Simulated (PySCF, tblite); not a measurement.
**(CF3)2P-PF2: geometry, infrared bands and NMR shifts**

Wanted: the infrared bands and NMR shifts of (CF3)2P-PF2 (`FP(F)P(C(F)(F)F)C(F)(F)F`), by calculation.

Computed with tblite 0.8.0 and PySCF 2.14.0, with density-fitted response routines of our own, on a single molecule in the gas phase. Atoms count from 0, in the outputs and in this text.

**1. The starting structure**

12 atoms, charge 0, multiplicity 1; geometry from: force field or distance geometry start.

Bonds of the start (Å): F0–P1 1.73, P1–F2 1.71, P1–P3 2.19, P3–C4 1.85, C4–F5 1.38, C4–F6 1.36, C4–F7 1.40, P3–C8 1.84, C8–F9 1.39, C8–F10 1.37, C8–F11 1.40.

**2. Relaxing the molecule with GFN2-xTB**

The job: settings as JSON, then the geometry in Å.

```
{"job": {"kind": "relax", "xc": "GFN2-xTB", "basis": "xTB"}, "charge": 0, "multiplicity": 1}
F     -0.001500     2.179600     1.888900
P      0.714900     1.981400     0.330800
F      0.194100     3.259400    -0.675500
P      0.148600     0.091400    -0.616000
C      1.410800    -1.180100    -0.146800
F      1.334100    -2.328000    -0.903500
F      1.319800    -1.460100     1.180200
F      2.673300    -0.614700    -0.370500
C     -1.578500    -0.424700    -0.223800
F     -1.964600    -1.555600    -0.936300
F     -1.821800    -0.540600     1.118900
F     -2.428100     0.591200    -0.672500
```

The run is started by

```console
> OMP_NUM_THREADS=1 python probes_run.py task.json out
```

One launch serves the whole session: the jobs run in the order shown.

**Question.** This job is followed by: GFN2-xTB harmonic vibrations, gas phase; GIAO PBE0/pcSseg-1 NMR shielding, non-relativistic, gas phase. What will the session give for the following? strongest single infrared mode (GFN2-xTB); zero-point energy (GFN2-xTB); ¹³C shifts against TMS (PBE0/pcSseg-1, means over atoms taken as alike); ¹⁹F shifts against CFCl3 (PBE0/pcSseg-1, means over atoms taken as alike); ³¹P shifts against H3PO4 (PBE0/pcSseg-1).

The runs gave:

```
                                                                 quantity                                  value
                                strongest single infrared mode (GFN2-xTB)                  1102 cm⁻¹, 476 km/mol
                                             zero-point energy (GFN2-xTB)                          20.9 kcal/mol
  ¹³C shifts against TMS (PBE0/pcSseg-1, means over atoms taken as alike)                              137.6 ppm
¹⁹F shifts against CFCl3 (PBE0/pcSseg-1, means over atoms taken as alike)                      -55.4, -113.0 ppm
                                 ³¹P shifts against H3PO4 (PBE0/pcSseg-1)                        276.3, -5.5 ppm
                                 measured, and computed on the same scale  P1 δ 236.0, 276.3; P3 δ 0.0, -5.5 ppm
```

In words: Over 136 steps the energy fell by 2.160 eV; of the close pairs, F0–P1 changed most, 1.726 to 1.604 Å. No mode is imaginary among the 30: a minimum at this level. The strongest single mode, at 1102 cm⁻¹, is spread over several atoms, C8, C4, F9 among them. Unscaled tight-binding wavenumbers are off by several per cent, some by more. Its intensities can rank the bands wrongly. Against the measured ³¹P shifts the unscaled results are off by 22.9 ppm on average (signed mean +17.4, 2 signals). Vibration, temperature and solvent are missing from the calculation, and it holds one conformer, so part of the miss against the measured shifts is not the functional's.

**Sources of the measured values.**

George Maxwell Hunter, The Preparation and Properties of Some Difluorophosphites, PhD thesis, University of Edinburgh, 1981 reports, for a solution: ³¹P shift of P1 against 85 % H3PO4 236 ppm; ³¹P shift of P3 against 85 % H3PO4 0 ppm.

Timing: one of the runs behind this, the PBE0/pcSseg-1 NMR shielding run (12 atoms in its input), took 52 s (wall time) on one thread (processor not recorded).
